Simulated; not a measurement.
# ZnO₂: a line through a two-coordinate scan

Aim: follow the energy of ZnO₂ (Pa-3, No. 205; 12 atoms in the cell) along one coordinate, shift of O5 along [1 0 0], with the other held at shift of O5 along [0 0 1] = −0.24 Å.

Computed with an electronic-structure code (DFT LDA, scalar-relativistic, plane waves, PAW, unless a step's input says otherwise).

34 further runs of the same task are left out: 34 set aside as unsound or not needed.

## 1. Starting point

Symmetry: Pa-3, No. 205, cubic system. Conventional cell: a = 4.803 Å, b = 4.803 Å, c = 4.803 Å, α = 90.00°, β = 90.00°, γ = 90.00°. Around Zn (site symmetry -3) lie 6 O at 2.07 Å. Around O (site symmetry 3) lie 1 O at 1.46 Å and 3 Zn at 2.07 Å.

As a file:

```
CELL_PARAMETERS angstrom
4.80314 0.00000 0.00000
0.00000 4.80314 0.00000
0.00000 0.00000 4.80314
ATOMIC_POSITIONS crystal
Zn 0.00000 0.50000 0.50000
Zn 0.50000 0.50000 0.00000
Zn 0.50000 0.00000 0.50000
Zn 0.00000 0.00000 0.00000
O 0.41242 0.08758 0.91242
O 0.08758 0.91242 0.41242
O 0.91242 0.41242 0.08758
O 0.58758 0.58758 0.58758
O 0.41242 0.41242 0.41242
O 0.08758 0.58758 0.91242
O 0.91242 0.08758 0.58758
O 0.58758 0.91242 0.08758
```

It goes back to an entry of the Materials Project, which need not be the stable form.

It is the result of an earlier relaxation at this level (volume 9.23 Å³/atom; gap on the mesh: 2.33 eV).

## 2. The scan

Atoms count from 1 in the order of the input.

One atom moved over a plane, all else fixed.

First coordinate, shift of O5 along [1 0 0]: 9 values from −0.48 Å. Second coordinate, shift of O5 along [0 0 1]: 9 values from −0.48 Å.

Nothing else is relaxed (all other atoms fixed). Energies count from the relaxed crystal. Points are written as (first, second).

## 3. The run at (−0.36 Å, −0.24 Å)

input.yaml reads:

```yaml
crystal:
  lattice:
    - [4.8031443982, 0.0, 0.0]
    - [0.0, 4.8031443982, 0.0]
    - [0.0, 0.0, 4.8031443982]
  atoms:
    - { symbol: Zn, position: [0.0, 0.5, 0.5] }
    - { symbol: Zn, position: [0.5, 0.5, 0.0] }
    - { symbol: Zn, position: [0.5, 0.0, 0.5] }
    - { symbol: Zn, position: [0.0, 0.0, 0.0] }
    - { symbol: O, position: [0.3374661638, 0.0875829353, 0.8624497974] }
    - { symbol: O, position: [0.0875829353, 0.9124170647, 0.4124170647] }
    - { symbol: O, position: [0.9124170647, 0.4124170647, 0.0875829353] }
    - { symbol: O, position: [0.5875829353, 0.5875829353, 0.5875829353] }
    - { symbol: O, position: [0.4124170647, 0.4124170647, 0.4124170647] }
    - { symbol: O, position: [0.0875829353, 0.5875829353, 0.9124170647] }
    - { symbol: O, position: [0.9124170647, 0.0875829353, 0.5875829353] }
    - { symbol: O, position: [0.5875829353, 0.9124170647, 0.0875829353] }
basis:
  ecutwfc: 420
kpoints:
  mp_grid: { grid: [6, 6, 6] }
hamiltonian:
  xc: lda
  pseudopotentials: { kind: paw, paw: { folder: soft_1 } }
scf:
  occupations: { method: gaussian, width: 0.05 }
output:
  forces: true
  stress: true
  eigenvalues: true
```

Started as:

```sh
$ dft run input.yaml --threads 4 --pin off --max-ram 8192MiB --backend cpu --events-out ev --progress --plain --runs-dir out
```

What it wrote, shortened:

```text
Warning: <dir> the record states the generating functional pbe (its physics header spells it `PBE`), which answers neither for hamiltonian.xc's functional nor for the lda family's — results may be inconsistent (PPs are generated against a specific XC)
[...]
Warning: RAYON_NUM_THREADS=4 ignored (pool sized by the plan → 4); use --threads N
[...]
Pseudopotentials: kind: paw
Pseudopotential: Zn, paw, valence charge 12, recommended cutoff 420 eV (normal), <dir>
Pseudopotential: O, paw, valence charge 6, recommended cutoff 420 eV (normal), <dir>
Functional definition: SPW92
[...]
Crystal: 12 atoms, lattice volume = 110.809 Å³
Basis set: ecut = 420 eV, 2109 PW (Γ)
Bands: 60, of which v1, the nominal top of the filled ones, is band 48 counted from 1 (47 counted from 0)
Symmetry: 1 space group operations
Space group: P1 (ITA 1), of the structure as read, at distance tolerance 4.8e-5 Å
k-points: 112 of 216 (time reversal used)
[...]
SCF iter   1: F=—  HF=-17423.371965 eV  |F-HF|=—  |Δ(HF+E_count)|=         —  Δρ=1.80e-1  dr2=2.14e1  ethr=3.10e-3  ⟨swp⟩=6.2  Hψ=28785  notcnv=0  defer=126
[...]
SCF iter  12: F=-17415.296572 eV  HF=-17415.296572 eV  |F-HF|=1.72e-8  |Δ(HF+E_count)|=   1.16e-7  Δρ=4.32e-6  dr2=2.26e-8  ethr=1.04e-10  ⟨swp⟩=3.0  Hψ=25251  notcnv=0
[...]
SCF converged after 12 iterations
Free energy (F): -17415.296572 eV
[...]
E sigma→0 (E₀):  -17415.295666 eV
Entropy (-TS):   -0.001812 eV (-0.151 meV/atom)
Fermi energy:    9.153469 eV
[...]
--- Forces (eV/Å), atoms counted from 1 ---
  atom   1  Zn     0.03898495     0.04985719     0.01081623
  atom   2  Zn    -0.10761724    -0.00326073    -0.03064665
  atom   3  Zn     0.15330633    -0.17113235    -0.53449785
  atom   4  Zn    -2.00915046    -0.57918261     0.87288131
  atom   5  O      3.86098953     0.20070810     1.46184857
  atom   6  O     -0.65152091    -0.00410788    -0.24182667
  atom   7  O     -0.29631657     0.13790268    -0.02154132
  atom   8  O     -0.10721657    -0.22853523    -0.17592843
[...]
--- Stress (GPa, compression-positive) ---
        1.260246       1.625125      -3.206620
        1.625125       0.480691       0.310523
       -3.206620       0.310525       0.267626
  P = ⅓ Tr σ = 0.6695 GPa (6.695 kbar)
--- Band table (eV; the first three rows and the last of 112) ---
[...]
```

Run time: 31 s. Hardware: 4 threads of Arm Neoverse V2, shared host; peak memory 0.77 GiB.

That is 1.16 eV from the zero.

## 4. Point (−0.24 Å, −0.24 Å)

input.yaml, as its differences from that of step 3:

```diff
@@ -10,3 +10,3 @@
     - { symbol: Zn, position: [0.0, 0.0, 0.0] }
-    - { symbol: O, position: [0.3374661638, 0.0875829353, 0.8624497974] }
+    - { symbol: O, position: [0.3624497974, 0.0875829353, 0.8624497974] }
     - { symbol: O, position: [0.0875829353, 0.9124170647, 0.4124170647] }
```

Started as:

```sh
$ dft run input.yaml --threads 4 --pin off --max-ram 8192MiB --backend cpu --events-out ev --progress --plain --runs-dir out
```

What it wrote, shortened:

```text
[...]
SCF converged after 12 iterations
Free energy (F): -17415.675555 eV
[...]
E sigma→0 (E₀):  -17415.675554 eV
Entropy (-TS):   -0.000002 eV (-0.000 meV/atom)
Fermi energy:    9.317912 eV
[...]
--- Forces (eV/Å), atoms counted from 1 ---
  atom   1  Zn     0.01794850     0.02604668     0.01701394
  atom   2  Zn    -0.07663646    -0.04315030    -0.05275173
  atom   3  Zn     0.29453860    -0.22724952    -0.81745579
  atom   4  Zn    -0.83660382    -0.24417783     0.33926802
  atom   5  O      2.51920584    -0.26688317     2.57811322
  atom   6  O     -0.43759863    -0.05688440    -0.31477929
  atom   7  O     -0.21268749     0.06333572    -0.03147890
  atom   8  O     -0.05582225    -0.16643865    -0.20495269
[...]
--- Stress (GPa, compression-positive) ---
       -0.144412       1.334494      -3.216166
        1.334495      -0.073363       1.446829
       -3.216165       1.446830      -0.036316
  P = ⅓ Tr σ = -0.0847 GPa (-0.847 kbar)
--- Band table (eV; the first three rows and the last of 112) ---
[...]
```

Run time: 23 s. Hardware: 4 threads of Arm Neoverse V2, shared host; peak memory 0.76 GiB.

Energy on the map's scale: 0.78 eV.

## 5. The run at (−0.12 Å, −0.24 Å)

input.yaml, as its differences from that of step 4:

```diff
@@ -10,3 +10,3 @@
     - { symbol: Zn, position: [0.0, 0.0, 0.0] }
-    - { symbol: O, position: [0.3624497974, 0.0875829353, 0.8624497974] }
+    - { symbol: O, position: [0.3874334311, 0.0875829353, 0.8624497974] }
     - { symbol: O, position: [0.0875829353, 0.9124170647, 0.4124170647] }
```

Started as:

```sh
$ dft run input.yaml --threads 4 --pin off --max-ram 8192MiB --backend cpu --events-out ev --progress --plain --runs-dir out
```

What it wrote, shortened:

```text
Warning: <dir> the record states the generating functional pbe (its physics header spells it `PBE`), which answers neither for hamiltonian.xc's functional nor for the lda family's — results may be inconsistent (PPs are generated against a specific XC)
[...]
Warning: RAYON_NUM_THREADS=4 ignored (pool sized by the plan → 4); use --threads N
[...]
Pseudopotentials: kind: paw
Pseudopotential: Zn, paw, valence charge 12, recommended cutoff 420 eV (normal), <dir>
Pseudopotential: O, paw, valence charge 6, recommended cutoff 420 eV (normal), <dir>
Functional definition: SPW92
[...]
Crystal: 12 atoms, lattice volume = 110.809 Å³
Basis set: ecut = 420 eV, 2109 PW (Γ)
Bands: 60, of which v1, the nominal top of the filled ones, is band 48 counted from 1 (47 counted from 0)
Symmetry: 1 space group operations
Space group: P1 (ITA 1), of the structure as read, at distance tolerance 4.8e-5 Å
k-points: 112 of 216 (time reversal used)
[...]
SCF iter   1: F=—  HF=-17424.193659 eV  |F-HF|=—  |Δ(HF+E_count)|=         —  Δρ=1.81e-1  dr2=2.17e1  ethr=3.10e-3  ⟨swp⟩=6.3  Hψ=28042  notcnv=0  defer=96
[...]
SCF iter  12: F=-17415.910511 eV  HF=-17415.910511 eV  |F-HF|=1.44e-8  |Δ(HF+E_count)|=   5.45e-8  Δρ=3.26e-6  dr2=1.06e-8  ethr=1.04e-10  ⟨swp⟩=9.4  Hψ=25982  notcnv=0
[...]
SCF converged after 12 iterations
Free energy (F): -17415.910511 eV
[...]
E sigma→0 (E₀):  -17415.910511 eV
Fermi energy:    9.536899 eV
[...]
--- Forces (eV/Å), atoms counted from 1 ---
  atom   1  Zn     0.00113269     0.00632017     0.02261873
  atom   2  Zn    -0.04815763    -0.06052043    -0.06692348
  atom   3  Zn     0.36563074    -0.29777133    -1.15920701
  atom   4  Zn    -0.22160903    -0.07311499     0.05634131
  atom   5  O      1.41415239    -0.45181364     3.33386908
  atom   6  O     -0.24902376    -0.05200388    -0.31960432
  atom   7  O     -0.10071881     0.00280990    -0.04329905
  atom   8  O     -0.00411829    -0.12480762    -0.22216184
[...]
--- Stress (GPa, compression-positive) ---
       -0.451219       0.972090      -2.950229
        0.972091      -0.385834       2.171115
       -2.950229       2.171116       0.098627
  P = ⅓ Tr σ = -0.2461 GPa (-2.461 kbar)
--- Band table (eV; the first three rows and the last of 112) ---
[...]
```

Wall time 26 s (4 threads of Arm Neoverse V2, shared host); peak memory 0.77 GiB.

On the map this point reads 0.55 eV.

## 6. Point (0.12 Å, −0.24 Å)

input.yaml, as its differences from that of step 5:

```diff
@@ -10,3 +10,3 @@
     - { symbol: Zn, position: [0.0, 0.0, 0.0] }
-    - { symbol: O, position: [0.3874334311, 0.0875829353, 0.8624497974] }
+    - { symbol: O, position: [0.4374006983, 0.0875829353, 0.8624497974] }
     - { symbol: O, position: [0.0875829353, 0.9124170647, 0.4124170647] }
```

Started as:

```sh
$ dft run input.yaml --threads 4 --pin off --max-ram 8192MiB --backend cpu --events-out ev --progress --plain --runs-dir out
```

What it wrote, shortened:

```text
Warning: <dir> the record states the generating functional pbe (its physics header spells it `PBE`), which answers neither for hamiltonian.xc's functional nor for the lda family's — results may be inconsistent (PPs are generated against a specific XC)
[...]
Warning: RAYON_NUM_THREADS=4 ignored (pool sized by the plan → 4); use --threads N
[...]
Pseudopotentials: kind: paw
Pseudopotential: Zn, paw, valence charge 12, recommended cutoff 420 eV (normal), <dir>
Pseudopotential: O, paw, valence charge 6, recommended cutoff 420 eV (normal), <dir>
Functional definition: SPW92
[...]
Crystal: 12 atoms, lattice volume = 110.809 Å³
Basis set: ecut = 420 eV, 2109 PW (Γ)
Bands: 60, of which v1, the nominal top of the filled ones, is band 48 counted from 1 (47 counted from 0)
Symmetry: 1 space group operations
Space group: P1 (ITA 1), of the structure as read, at distance tolerance 4.8e-5 Å
k-points: 112 of 216 (time reversal used)
[...]
SCF iter   1: F=—  HF=-17424.331849 eV  |F-HF|=—  |Δ(HF+E_count)|=         —  Δρ=1.81e-1  dr2=2.17e1  ethr=3.10e-3  ⟨swp⟩=6.3  Hψ=28227  notcnv=0  defer=74
[...]
SCF iter  11: F=-17416.002827 eV  HF=-17416.002827 eV  |F-HF|=1.52e-8  |Δ(HF+E_count)|=   1.37e-7  Δρ=3.89e-6  dr2=2.02e-8  ethr=1.04e-10  ⟨swp⟩=4.3  Hψ=22039  notcnv=0
[...]
SCF converged after 11 iterations
Free energy (F): -17416.002827 eV
[...]
E sigma→0 (E₀):  -17416.002827 eV
Fermi energy:    10.096572 eV
[...]
--- Forces (eV/Å), atoms counted from 1 ---
  atom   1  Zn    -0.02221200    -0.01420658     0.02455409
  atom   2  Zn    -0.00314280    -0.06383755    -0.07826283
  atom   3  Zn     0.30098863    -0.46364000    -1.84974591
  atom   4  Zn     0.14698518     0.01507532    -0.10327371
  atom   5  O     -0.59640822    -0.01807980     3.89291450
  atom   6  O      0.04131747     0.02009906    -0.30243136
  atom   7  O      0.13505352    -0.07367824    -0.03557080
  atom   8  O      0.05123382    -0.07529465    -0.26790058
[...]
--- Stress (GPa, compression-positive) ---
        0.719509      -0.037790      -1.679780
       -0.037790      -0.316589       2.641892
       -1.679778       2.641891       1.570443
  P = ⅓ Tr σ = 0.6578 GPa (6.578 kbar)
--- Band table (eV; the first three rows and the last of 112) ---
[...]
```

Run time: 25 s. Hardware: 4 threads of Arm Neoverse V2, shared host; peak memory 0.76 GiB.

That is 0.46 eV from the zero.

## 7. The run at (0.24 Å, −0.24 Å)

input.yaml, as its differences from that of step 6:

```diff
@@ -10,3 +10,3 @@
     - { symbol: Zn, position: [0.0, 0.0, 0.0] }
-    - { symbol: O, position: [0.4374006983, 0.0875829353, 0.8624497974] }
+    - { symbol: O, position: [0.462384332, 0.0875829353, 0.8624497974] }
     - { symbol: O, position: [0.0875829353, 0.9124170647, 0.4124170647] }
```

Started as:

```sh
$ dft run input.yaml --threads 4 --pin off --max-ram 8192MiB --backend cpu --events-out ev --progress --plain --runs-dir out
```

What it wrote, shortened:

```text
[...]
SCF converged after 11 iterations
Free energy (F): -17415.878724 eV
[...]
E sigma→0 (E₀):  -17415.878724 eV
Fermi energy:    10.362122 eV
[...]
--- Forces (eV/Å), atoms counted from 1 ---
  atom   1  Zn    -0.03103059    -0.01904253     0.02104295
  atom   2  Zn     0.01409872    -0.06741620    -0.07939177
  atom   3  Zn     0.17476897    -0.53541286    -2.09863679
  atom   4  Zn     0.12681090    -0.00185984    -0.07732826
  atom   5  O     -1.44910213     0.51210930     3.71930577
  atom   6  O      0.18111706     0.04948619    -0.32174363
  atom   7  O      0.25227634    -0.08738546    -0.01219406
  atom   8  O      0.05417824    -0.05899285    -0.29221841
[...]
--- Stress (GPa, compression-positive) ---
        1.787736      -0.520132      -0.901875
       -0.520132       0.022822       2.488832
       -0.901875       2.488832       2.740979
  P = ⅓ Tr σ = 1.5172 GPa (15.172 kbar)
--- Band table (eV; the first three rows and the last of 112) ---
[...]
```

Run time: 24 s. Hardware: 4 threads of Arm Neoverse V2, shared host; peak memory 0.76 GiB.

That is 0.58 eV from the zero.

## 8. Point (0.36 Å, −0.24 Å)

input.yaml, as its differences from that of step 7:

```diff
@@ -10,3 +10,3 @@
     - { symbol: Zn, position: [0.0, 0.0, 0.0] }
-    - { symbol: O, position: [0.462384332, 0.0875829353, 0.8624497974] }
+    - { symbol: O, position: [0.4873679656, 0.0875829353, 0.8624497974] }
     - { symbol: O, position: [0.0875829353, 0.9124170647, 0.4124170647] }
```

Started as:

```sh
$ dft run input.yaml --threads 4 --pin off --max-ram 8192MiB --backend cpu --events-out ev --progress --plain --runs-dir out
```

What it wrote, shortened:

```text
Warning: <dir> the record states the generating functional pbe (its physics header spells it `PBE`), which answers neither for hamiltonian.xc's functional nor for the lda family's — results may be inconsistent (PPs are generated against a specific XC)
[...]
Warning: RAYON_NUM_THREADS=4 ignored (pool sized by the plan → 4); use --threads N
[...]
Pseudopotentials: kind: paw
Pseudopotential: Zn, paw, valence charge 12, recommended cutoff 420 eV (normal), <dir>
Pseudopotential: O, paw, valence charge 6, recommended cutoff 420 eV (normal), <dir>
Functional definition: SPW92
[...]
Crystal: 12 atoms, lattice volume = 110.809 Å³
Basis set: ecut = 420 eV, 2109 PW (Γ)
Bands: 60, of which v1, the nominal top of the filled ones, is band 48 counted from 1 (47 counted from 0)
Symmetry: 1 space group operations
Space group: P1 (ITA 1), of the structure as read, at distance tolerance 4.8e-5 Å
k-points: 112 of 216 (time reversal used)
[...]
SCF iter   1: F=—  HF=-17423.973399 eV  |F-HF|=—  |Δ(HF+E_count)|=         —  Δρ=1.80e-1  dr2=2.17e1  ethr=3.10e-3  ⟨swp⟩=6.3  Hψ=28228  notcnv=0  defer=70
[...]
SCF iter  10: F=-17415.661324 eV  HF=-17415.661324 eV  |F-HF|=5.45e-8  |Δ(HF+E_count)|=   5.13e-8  Δρ=7.62e-6  dr2=4.49e-8  ethr=1.04e-10  ⟨swp⟩=11.4  Hψ=31304  notcnv=0
[...]
SCF converged after 10 iterations
Free energy (F): -17415.661324 eV
[...]
E sigma→0 (E₀):  -17415.661324 eV
Fermi energy:    10.436584 eV
[...]
--- Forces (eV/Å), atoms counted from 1 ---
  atom   1  Zn    -0.03825426    -0.02039641     0.01410271
  atom   2  Zn     0.02992401    -0.07638632    -0.08014865
  atom   3  Zn     0.00187257    -0.58298866    -2.22876497
  atom   4  Zn     0.05933412    -0.03400500    -0.01945045
  atom   5  O     -2.14519577     1.17710943     3.26263331
  atom   6  O      0.33097033     0.06769060    -0.37405948
  atom   7  O      0.36944534    -0.08215369     0.02654013
  atom   8  O      0.04401565    -0.04570395    -0.31238540
[...]
--- Stress (GPa, compression-positive) ---
        3.018163      -0.834595      -0.263482
       -0.834595       0.525141       2.106614
       -0.263483       2.106615       4.081173
  P = ⅓ Tr σ = 2.5415 GPa (25.415 kbar)
--- Band table (eV; the first three rows and the last of 112) ---
[...]
```

Wall time 22 s (4 threads of Arm Neoverse V2, shared host); peak memory 0.76 GiB.

That is 0.80 eV from the zero.

## 9. The run at (0.48 Å, −0.24 Å)

input.yaml, as its differences from that of step 8:

```diff
@@ -10,3 +10,3 @@
     - { symbol: Zn, position: [0.0, 0.0, 0.0] }
-    - { symbol: O, position: [0.4873679656, 0.0875829353, 0.8624497974] }
+    - { symbol: O, position: [0.5123515993, 0.0875829353, 0.8624497974] }
     - { symbol: O, position: [0.0875829353, 0.9124170647, 0.4124170647] }
```

Started as:

```sh
$ dft run input.yaml --threads 4 --pin off --max-ram 8192MiB --backend cpu --events-out ev --progress --plain --runs-dir out
```

What it wrote, shortened:

```text
[...]
SCF converged after 10 iterations
Free energy (F): -17415.371152 eV
[...]
E sigma→0 (E₀):  -17415.371152 eV
Fermi energy:    10.463272 eV
[...]
--- Forces (eV/Å), atoms counted from 1 ---
  atom   1  Zn    -0.04360669    -0.01753720     0.00305845
  atom   2  Zn     0.04734575    -0.08738854    -0.08195249
  atom   3  Zn    -0.19392639    -0.59782422    -2.22394618
  atom   4  Zn    -0.01361208    -0.07006978     0.05281914
  atom   5  O     -2.66107580     1.88775655     2.59547679
  atom   6  O      0.49591476     0.07331801    -0.47085109
  atom   7  O      0.48699902    -0.05391682     0.08283487
  atom   8  O      0.02343253    -0.03382858    -0.32692098
[...]
--- Stress (GPa, compression-positive) ---
        4.370171      -0.862523      -0.004465
       -0.862524       1.140714       1.565172
       -0.004465       1.565173       5.503721
  P = ⅓ Tr σ = 3.6715 GPa (36.715 kbar)
--- Band table (eV; the first three rows and the last of 112) ---
[...]
```

Wall time 23 s (4 threads of Arm Neoverse V2, shared host); peak memory 0.76 GiB.

Energy on the map's scale: 1.09 eV.

## 10. Results

| shift of O5 along [1 0 0] (Å) | step | energy (eV) | slope (eV per Å) | pressure (GPa) | band gap on the k-mesh (eV) | largest force on an atom (eV/Å) |
| --- | --- | --- | --- | --- | --- | --- |
| −0.48 | – | 1.74 | −5.9 | 2.24 | 0.00 | 5.98 |
| −0.36 | 3 | 1.16 | −3.9 | 0.67 | 0.00 | 4.13 |
| −0.24 | 4 | 0.78 | −2.5 | −0.09 | 0.24 | 3.61 |
| −0.12 | 5 | 0.55 | −1.4 | −0.25 | 0.61 | 3.65 |
| 0.00 | – | 0.44 | – | 0.04 | 1.10 | 3.80 |
| 0.12 | 6 | 0.46 | 0.6 | 0.66 | 1.59 | 3.94 |
| 0.24 | 7 | 0.58 | 1.4 | 1.52 | 1.97 | 4.02 |
| 0.36 | 8 | 0.80 | 2.1 | 2.54 | 1.93 | 4.08 |
| 0.48 | 9 | 1.09 | 2.7 | 3.67 | 1.79 | 4.17 |

Energies count from the relaxed crystal. Rows without a step come from runs not printed here or follow by symmetry. Slopes come from the forces (and the stress, where the cell changes), not from differences of energies.

What this shows: The lowest point of the line is at 0.00 Å, 0.44 eV from the zero. A parabola through the lowest point and its two neighbours puts the minimum at 0.046 Å, with a curvature of about 8.4 eV per Å². The highest point computed, at −0.48 Å, lies 1.30 eV above the lowest. The gap on the mesh reads zero on part of the line; semilocal functionals close small gaps early. This is one cut through a surface in two coordinates; the map's lowest point lies off it. The host is rigid and the atom is kept to this plane, so wells and barriers of the map are not those of diffusion. The gap on the mesh closes on part of the grid. The final runs have no spin polarisation, so no magnetic state was tried and one may lie lower.
